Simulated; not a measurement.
# MnPt3: convergence and cost, part 4 of 4

This session on MnPt3 sets out to sweep the length of the Broyden history.

DFT r2SCAN, scalar-relativistic, plane waves, PAW. Earlier steps stand in the parts before.

### 6 Length of the Broyden history set to 16

File input.yaml:

```yaml
crystal:
  lattice:
    - [3.897, 0.0, 0.0]
    - [0.0, 3.897, 0.0]
    - [0.0, 0.0, 3.897]
  atoms:
    - { symbol: Mn, position: [0.0, 0.0, 0.0], spin: 4.44 }
    - { symbol: Pt, position: [0.0, 0.5, 0.5], spin: 0.21 }
    - { symbol: Pt, position: [0.5, 0.0, 0.5], spin: 0.21 }
    - { symbol: Pt, position: [0.5, 0.5, 0.0], spin: 0.21 }
basis:
  ecutwfc: 500
kpoints:
  mp_grid: { grid: [12, 12, 12] }
hamiltonian:
  xc: r2scan
scf:
  occupations: { method: gaussian, width: 0.1 }
  mixing: { ndim: 16, algorithm: broyden }
  max_iter: 120
  lower_state_search: "off"
  initial_density: { chi_scale: 0, normalization: atom }
output:
  forces: true
  stress: true
  eigenvalues: true
  populations: true
magnetization:
  spin_polarized: true
```

Run with:

```
$ dft run input.yaml --threads 1 --pin off --max-ram 2560MiB --backend cpu --events-out ev --progress --plain --runs-dir out
```

Standard output:

```text
Warning: RAYON_NUM_THREADS=1 ignored (pool sized by the plan → 1); use --threads N
Engine: dft, x86_64-unknown-linux-gnu
Pseudopotentials: kind: paw
Pseudopotential: Mn, paw, valence charge 15, recommended cutoff 500 eV (meta_gga), Mn.paw
Pseudopotential: Pt, paw, valence charge 18, recommended cutoff 500 eV (meta_gga), Pt.paw
Functional definition: r2SCAN
  parameter k0 = 0.174
  parameter k1 = 0.065
  parameter a1 = 4.9479
  exchange = r2scan_x(k0 = k0, k1 = k1, a1 = a1)
  correlation = r2scan_c
Crystal: 4 atoms, lattice volume = 59.182 Å³
Basis set: ecut = 500 eV, 1503 PW (Γ), exchange–correlation on 120×120×120 points (64 copies of the dense FFT grid, shifted against one another)
Bands: 45, of which v1, the nominal top of the filled ones, is band 35 counted from 1 (34 counted from 0)
Symmetry: 48 space group operations
Space group: Pm-3m (ITA 221), of the structure as read, at distance tolerance 3.9e-5 Å
Magnetic group: BNS 221.92 (UNI 1594), of the structure as read, at distance tolerance 3.9e-5 Å
k-points: 84 of 1728
Non-local potential: Mn, projectors of the file, l = 0: 3, l = 1: 2, l = 2: 3, l = 3: 1
Non-local potential: Pt, projectors of the file, l = 0: 3, l = 1: 2, l = 2: 2, l = 3: 1
PAW form: soft (Blöchl's): semilocal exchange-correlation on the pseudo side does not see the compensation charge
PAW frozen core: Mn, regenerated for the run's functional (the file was generated under x = pbe(κ = 0.804, μ = 0.2195149727645171), c = pbe(β = 0.06672455060314922))
PAW frozen core: Pt, regenerated for the run's functional (the file was generated under x = pbe(κ = 0.804, μ = 0.2195149727645171), c = pbe(β = 0.06672455060314922))
PAW one-centre angular grid: Mn, 590 points (default); XC on 160 Gauss nodes
PAW one-centre angular grid: Pt, 590 points (default); XC on 160 Gauss nodes
Initial density: superposition of atomic densities (neutral atoms: chi_scale 0, normalization atom)
Starting moments: Σ|m| = 5.07 μB on 4 of 4 sites
Initial wavefunctions: pseudopotential atomic-orbital guess
Functional: x = r2scan, c = r2scan; τ floored in thin density (d = 2e-4 eV/Å³)
SCF iter   1: F=-41507.432866 eV  HF=-41517.192342 eV  |F-HF|=9.76e0  |Δ(HF+E_count)|=         —  Δρ=7.63e-2 (↑5.12e-2 ↓7.63e-2)  dr2=1.22e1  dr2_τ=1.33e-1  dr2_m=1.97e-1  M=4.468 μB ∫|m|=4.523 μB  β_m=0.30  ethr=3.10e-3  ⟨swp⟩=5.8  Hψ=25967  notcnv=0  defer=32
preconditioner: auto → Kerker (q_TF=auto, 2.799 Å⁻¹)  [metal: Δε(μ)=0.009 eV  Ē_g=9.619 eV  σ=0.100 eV  W_gap=0.05  n_scr=26 (ndim 16)  ℏωp=29.4 eV  f_vac=0.000  D(μ)=2.15/eV (n_scr^D=18)]
spin=Collinear: Kerker preconditioning applied to the charge; magnetization (m = ρ↑ − ρ↓) channel mixes plain (no charge-response kernel on spin).
SCF iter   2: F=-41515.793608 eV  HF=-41516.135868 eV  |F-HF|=3.42e-1  |Δ(HF+E_count)|=    1.06e0  Δρ=2.68e-2 (↑2.68e-2 ↓2.60e-2)  dr2=1.28e0  dr2_τ=4.58e-2  dr2_m=6.35e-2  M=4.412 μB ∫|m|=4.572 μB  β_m=0.30  ethr=3.10e-3  ⟨swp⟩=2.7  Hψ=13440  notcnv=0  defer=590  κ⁻¹=1.0e0(r=1)
SCF iter   3: F=-41516.222779 eV  HF=-41516.202687 eV  |F-HF|=2.01e-2  |Δ(HF+E_count)|=   6.68e-2  Δρ=1.70e-2 (↑1.58e-2 ↓1.70e-2)  dr2=4.20e-1  dr2_τ=9.92e-3  dr2_m=3.02e-2  M=4.410 μB ∫|m|=4.620 μB  β_m=0.30  ethr=1.86e-3  ⟨swp⟩=2.0  Hψ=9413  notcnv=0  defer=586  κ⁻¹=1.8e-2(r=2)
SCF iter   4: F=-41516.396499 eV  HF=-41516.296957 eV  |F-HF|=9.95e-2  |Δ(HF+E_count)|=   9.43e-2  Δρ=9.28e-3 (↑5.16e-3 ↓9.28e-3)  dr2=3.00e-2  dr2_τ=6.40e-3  dr2_m=1.85e-2  M=4.456 μB ∫|m|=4.692 μB  β_m=0.30  ethr=6.09e-4  ⟨swp⟩=2.0  Hψ=12083  notcnv=0  defer=586  κ⁻¹=8.4e-5(r=3)
SCF iter   5: F=-41516.395776 eV  HF=-41516.369539 eV  |F-HF|=2.62e-2  |Δ(HF+E_count)|=   7.26e-2  Δρ=5.42e-3 (↑5.25e-3 ↓5.42e-3)  dr2=2.91e-2  dr2_τ=1.23e-3  dr2_m=9.99e-3  M=4.445 μB ∫|m|=4.721 μB  β_m=0.30  ethr=4.35e-5  ⟨swp⟩=2.0  Hψ=14518  notcnv=0  defer=594  κ⁻¹=1.2e-5(r=4)
SCF iter   6: F=-41516.417397 eV  HF=-41516.390500 eV  |F-HF|=2.69e-2  |Δ(HF+E_count)|=   2.10e-2  Δρ=3.71e-3 (↑3.71e-3 ↓3.60e-3)  dr2=6.59e-4  dr2_τ=4.57e-4  dr2_m=6.86e-3  M=4.461 μB ∫|m|=4.757 μB  β_m=0.30  ethr=4.22e-5  ⟨swp⟩=2.4  Hψ=13274  notcnv=0  defer=587  κ⁻¹=6.9e-6(r=5)
SCF iter   7: F=-41516.419640 eV  HF=-41516.405632 eV  |F-HF|=1.40e-2  |Δ(HF+E_count)|=   1.51e-2  Δρ=2.87e-3 (↑2.54e-3 ↓2.87e-3)  dr2=6.48e-4  dr2_τ=1.78e-4  dr2_m=3.84e-3  M=4.463 μB ∫|m|=4.779 μB  β_m=0.30  ethr=9.55e-7  ⟨swp⟩=2.1  Hψ=14180  notcnv=0  defer=587  κ⁻¹=3.0e-7(r=6)
SCF iter   8: F=-41516.421488 eV  HF=-41516.413057 eV  |F-HF|=8.43e-3  |Δ(HF+E_count)|=   7.43e-3  Δρ=2.28e-3 (↑2.28e-3 ↓2.07e-3)  dr2=7.97e-5  dr2_τ=9.25e-5  dr2_m=2.55e-3  M=4.472 μB ∫|m|=4.803 μB  β_m=1.20  ethr=9.39e-7  ⟨swp⟩=2.0  Hψ=13493  notcnv=0  defer=587
Mixer restart at iter 8: flushing history
spin-set hold released at iteration 8 (site moments contracting): the magnetisation degrees of freedom join the quasi-Newton model from the next iteration; the mixer history was flushed
SCF iter   9: F=-41516.423685 eV  HF=-41516.420155 eV  |F-HF|=3.53e-3  |Δ(HF+E_count)|=   7.10e-3  Δρ=1.04e-3 (↑1.04e-3 ↓6.74e-4)  dr2=3.90e-4  dr2_τ=4.34e-5  dr2_m=3.51e-4  M=4.497 μB ∫|m|=4.875 μB  β_m=1.20  ethr=1.16e-7  ⟨swp⟩=3.0  Hψ=17196  notcnv=0  defer=587  κ⁻¹=1.0e0(r=1)
SCF iter  10: F=-41516.424184 eV  HF=-41516.422091 eV  |F-HF|=2.09e-3  |Δ(HF+E_count)|=   1.94e-3  Δρ=5.98e-4 (↑5.98e-4 ↓4.15e-4)  dr2=1.11e-4  dr2_τ=2.27e-5  dr2_m=1.28e-4  M=4.516 μB ∫|m|=4.902 μB  β_m=1.20  ethr=1.16e-7  ⟨swp⟩=2.0  Hψ=12811  notcnv=0  defer=587  κ⁻¹=5.2e-2(r=2)
SCF iter  11: F=-41516.424428 eV  HF=-41516.423634 eV  |F-HF|=7.94e-4  |Δ(HF+E_count)|=   1.54e-3  Δρ=1.61e-4 (↑1.44e-4 ↓1.61e-4)  dr2=1.49e-5  dr2_τ=1.76e-6  dr2_m=6.33e-6  M=4.543 μB ∫|m|=4.934 μB  β_m=1.20  ethr=1.16e-7  ⟨swp⟩=2.0  Hψ=12778  notcnv=0  defer=587  κ⁻¹=7.7e-3(r=3)
SCF iter  12: F=-41516.424446 eV  HF=-41516.424131 eV  |F-HF|=3.16e-4  |Δ(HF+E_count)|=   4.97e-4  Δρ=8.26e-5 (↑8.26e-5 ↓7.01e-5)  dr2=8.65e-6  dr2_τ=2.40e-7  dr2_m=6.50e-7  M=4.548 μB ∫|m|=4.940 μB  β_m=1.20  ethr=2.16e-8  ⟨swp⟩=2.0  Hψ=12188  notcnv=0  defer=587  κ⁻¹=2.5e-3(r=4)
SCF iter  13: F=-41516.424454 eV  HF=-41516.424373 eV  |F-HF|=8.19e-5  |Δ(HF+E_count)|=   2.42e-4  Δρ=5.09e-5 (↑4.28e-5 ↓5.09e-5)  dr2=4.37e-6  dr2_τ=5.97e-8  dr2_m=1.40e-7  M=4.551 μB ∫|m|=4.944 μB  β_m=1.20  ethr=1.25e-8  ⟨swp⟩=2.0  Hψ=12207  notcnv=0  defer=587  κ⁻¹=1.2e-4(r=5)
SCF iter  14: F=-41516.424458 eV  HF=-41516.424456 eV  |F-HF|=1.64e-6  |Δ(HF+E_count)|=   8.37e-5  Δρ=2.12e-5 (↑2.12e-5 ↓1.73e-5)  dr2=6.58e-7  dr2_τ=1.40e-8  dr2_m=1.03e-8  M=4.552 μB ∫|m|=4.946 μB  β_m=1.20  ethr=6.33e-9  ⟨swp⟩=2.0  Hψ=12767  notcnv=0  defer=587  κ⁻¹=5.5e-5(r=6)
SCF iter  15: F=-41516.424458 eV  HF=-41516.424444 eV  |F-HF|=1.38e-5  |Δ(HF+E_count)|=   1.24e-5  Δρ=1.21e-5 (↑1.21e-5 ↓1.20e-5)  dr2=2.04e-7  dr2_τ=4.39e-9  dr2_m=6.46e-9  M=4.552 μB ∫|m|=4.946 μB  β_m=1.20  ethr=9.54e-10  ⟨swp⟩=2.0  Hψ=12761  notcnv=0  defer=587  κ⁻¹=1.3e-5(r=7)
SCF iter  16: F=-41516.424458 eV  HF=-41516.424457 eV  |F-HF|=1.01e-6  |Δ(HF+E_count)|=   1.31e-5  Δρ=4.92e-6 (↑4.53e-6 ↓4.92e-6)  dr2=3.95e-8  dr2_τ=6.23e-10  dr2_m=1.50e-9  M=4.552 μB ∫|m|=4.946 μB  β_m=1.20  ethr=1.45e-10  ⟨swp⟩=9.9  Hψ=35857  notcnv=0  κ⁻¹=4.8e-6(r=8)
SCF iter  17: F=-41516.424458 eV  HF=-41516.424458 eV  |F-HF|=8.49e-8  |Δ(HF+E_count)|=   9.65e-7  Δρ=2.23e-6 (↑2.23e-6 ↓1.96e-6)  dr2=4.21e-9  dr2_τ=1.23e-10  dr2_m=8.17e-11  M=4.552 μB ∫|m|=4.945 μB  ethr=5.72e-11  ⟨swp⟩=4.7  Hψ=28801  notcnv=0
SCF 1 converged in 17 iterations: F = -41516.424458 eV  dr2 = 4.21e-9
this state was not tested for a lower state beside it, because the mixer in use, unlike msr1, does not test its closes by its own steps (another_mixer; see scf.mixing.algorithm and scf.lower_state_search)
SCF converged after 17 iterations
Magnetization: 4.5519 μB (36.7759 up, 32.2241 down)
Absolute magnetization: 4.9490 μB (∫|ρ↑−ρ↓|, with the PAW one-centre terms)
Spin contamination: 0.2745 ħ² per cell (⟨S²⟩ above its minimum at these occupations)
Per-site moments (μB) at R_I (Å): [(4.0389032849411155, 1.1366829895921402), (0.19404989472762119, 1.1366829895921402), (0.19404989472762083, 1.1366829895921402), (0.1940498947276203, 1.1366829895921402)]
Free energy (F): -41516.424458 eV
Harris-Foulkes:  -41516.424458 eV  (|F-HF|=8.49e-8)
Internal energy: -41516.409283 eV  (E = F + TS)
E sigma→0 (E₀):  -41516.416871 eV
Entropy (-TS):   -0.015175 eV (-3.794 meV/atom)
Fermi energy:    21.323174 eV
--- Per-component energies (eV) ---
  E_band       = -699.722418
  E_kinetic    = 2216.667304
  E_local      = -6265.679881  (includes V_loc(G=0)·N_el)
  E_nonlocal   = 854.932280
  E_hartree    = 2404.710292
  E_xc         = -860.868372
  E_vxc        = -1175.749166  (∫ρ·V_xc dr)
  E_paw        = -29754.862046  (= ΣΔE_a)
  E_vpaw       = -1215.522233  (= ΣTr[D̂ρ^β])
  E_aug_tail   = 0.000481  (compensation charges beyond the density's cutoff)
  E_vtau       = 76.208988  (kinetic-family band-sum trace: ∫τ·v_τ [+ j·A + Jᵃ·Aᵃ] dr)
  E_ewald      = -10110.331814
  E_core_change = -0.977526  (= ΣΔE_core)
  E_smearing   = -0.015175  (= −TS)
  E_closure    = 0.000000  (closes the sum)
  Σ components = -41516.424458   (vs F -41516.424458, Δ=0.00e0)
--- Forces (eV/Å), atoms counted from 1 ---
  atom   1  Mn     0.00000000    -0.00000000    -0.00000000
  atom   2  Pt     0.00000000    -0.00000000    -0.00000000
  atom   3  Pt     0.00000000    -0.00000000    -0.00000000
  atom   4  Pt    -0.00000000     0.00000000    -0.00000000
  max |Σ_I F_I| component: 6.26e-29 eV/Å
--- Stress (GPa, compression-positive) ---
        2.125601      -0.000000       0.000000
        0.000000       2.125601       0.000000
        0.000000       0.000000       2.125601
  P = ⅓ Tr σ = 2.1256 GPa (21.256 kbar)
--- Band table (eV; the first three rows and the last of 168) ---
  k-point 0 ↑: bands = ["-79.2540", "-79.2125", "-79.2125", "-63.4375", "-33.0830", "-33.0830", "-33.0830", "-32.8196", "-32.8196", "-32.8196", "-32.7148", "-32.7148", "-32.7148", "-30.9072", "-30.9072", "-30.9072", "11.2838", "14.1037", "14.6260", "14.6260", "14.8437", "14.8437", "14.8437", "17.6479", "17.6479", "17.6479", "19.3004", "19.3004", "20.6681", "20.6681", "20.7377", "20.7377", "20.7377", "21.3417", "21.8639", "21.8639", "21.8639", "23.2582", "23.2582", "23.2582", "30.1139", "30.1139", "31.9357", "32.9426", "32.9426"]
  k-point 1 ↑: bands = ["-79.2534", "-79.2132", "-79.2125", "-63.4375", "-33.0794", "-33.0794", "-33.0770", "-32.8206", "-32.8206", "-32.8199", "-32.7211", "-32.7173", "-32.7173", "-30.9079", "-30.9075", "-30.9075", "11.3784", "14.1648", "14.6573", "14.6991", "14.8788", "14.8995", "14.8995", "17.5950", "17.6879", "17.6879", "19.2513", "19.3167", "20.5040", "20.5040", "20.5748", "20.6399", "20.7351", "21.2590", "21.4846", "21.4846", "21.8641", "22.7910", "23.8242", "23.8242", "30.0638", "30.3130", "32.0665", "32.9965", "32.9965"]
  k-point 2 ↑: bands = ["-79.2516", "-79.2150", "-79.2125", "-63.4375", "-33.0692", "-33.0692", "-33.0592", "-32.8238", "-32.8238", "-32.8206", "-32.7395", "-32.7239", "-32.7239", "-30.9098", "-30.9083", "-30.9083", "11.6573", "14.3390", "14.7433", "14.9112", "14.9819", "15.0658", "15.0658", "17.4433", "17.8072", "17.8072", "19.1102", "19.3632", "19.8641", "19.8641", "20.3080", "20.5446", "20.7285", "20.9789", "20.9789", "21.0333", "21.7133", "21.8648", "24.8504", "24.8504", "29.9241", "30.2359", "32.8862", "32.8862", "33.0841"]
  k-point 83 ↓: bands = ["-79.0552", "-79.0552", "-79.0552", "-57.7552", "-33.0110", "-32.7986", "-32.7986", "-32.7986", "-32.5386", "-32.5386", "-32.4750", "-32.4750", "-32.4750", "-25.2594", "-25.2594", "-25.2594", "14.4348", "14.4348", "14.4348", "14.5228", "17.4591", "17.4591", "17.4591", "18.4330", "18.4330", "18.4330", "19.2718", "19.2718", "20.9738", "20.9738", "20.9738", "21.0437", "21.7114", "21.7114", "21.7114", "23.9366", "23.9366", "23.9366", "24.5451", "24.5451", "27.8634", "27.8634", "27.8634", "30.5748", "36.8757"]
--- Löwdin populations: 4 sites ---
  site symbol       q [e]    m [muB]
     0     Mn     14.3469     4.1214
     1     Pt     18.0031     0.1813
     2     Pt     18.0031     0.1813
     3     Pt     18.0031     0.1813
  spilling = 0.009332 (of n_electrons = 69.000000)
```

Wall time 36 s (1 thread of AMD EPYC 9R45 (Zen 5), shared host); peak memory 0.8 GiB.

This run gives -10379.1042 eV/atom at zero smearing, pressure 2.13 GPa and no gap on the mesh. Site moments in spheres: Mn +4.04, Pt +0.19 (×3) μB; cell moment 4.55 μB. The log warns that the state wasn't tested for a lower one.

### 7 Summary: the length of the Broyden history

All start from plain superposed atomic densities. The mixer is switched to Broyden's for this series.

| length of the Broyden history | converged | SCF cycles | energy above the lowest (meV/atom) | CPU time |
| --- | --- | --- | --- | --- |
| 2 | yes | 20 | 0.00 | 39 s |
| 3 | yes | 20 | 0.00 | 40 s |
| 8 | yes | 17 | 0.00 | 36 s |
| 16 | yes | 17 | 0.00 | 36 s |

The times were taken beside other jobs on the same host; read them as orders of magnitude.

Residual dr2 (eV) at cycles 1, 3, 5 and 9:

| length of the Broyden history | 1 | 3 | 5 | 9 |
| --- | --- | --- | --- | --- |
| 2 | 1.2e+01 | 4.2e-01 | 1.8e-02 | 3.1e-04 |
| 3 | 1.2e+01 | 4.2e-01 | 2.9e-02 | 2.5e-04 |
| 8 | 1.2e+01 | 4.2e-01 | 2.9e-02 | 3.9e-04 |
| 16 | 1.2e+01 | 4.2e-01 | 2.9e-02 | 3.9e-04 |

### 8 Summary of results

This closing draws on all 4 parts.

```
                                    quantity             value
fewest cycles, length of the Broyden history  17 with 8 and 16
```

What this shows: For the length of the Broyden history, the fewest cycles, 17, come with 8 and 16; the most, 20, with 2 and 3. All converged runs end on the same energy: here the setting changes the path, not the answer. Other magnetic orders or occupations could lie lower; they were not searched in full. The runs treat Pt without spin-orbit coupling.
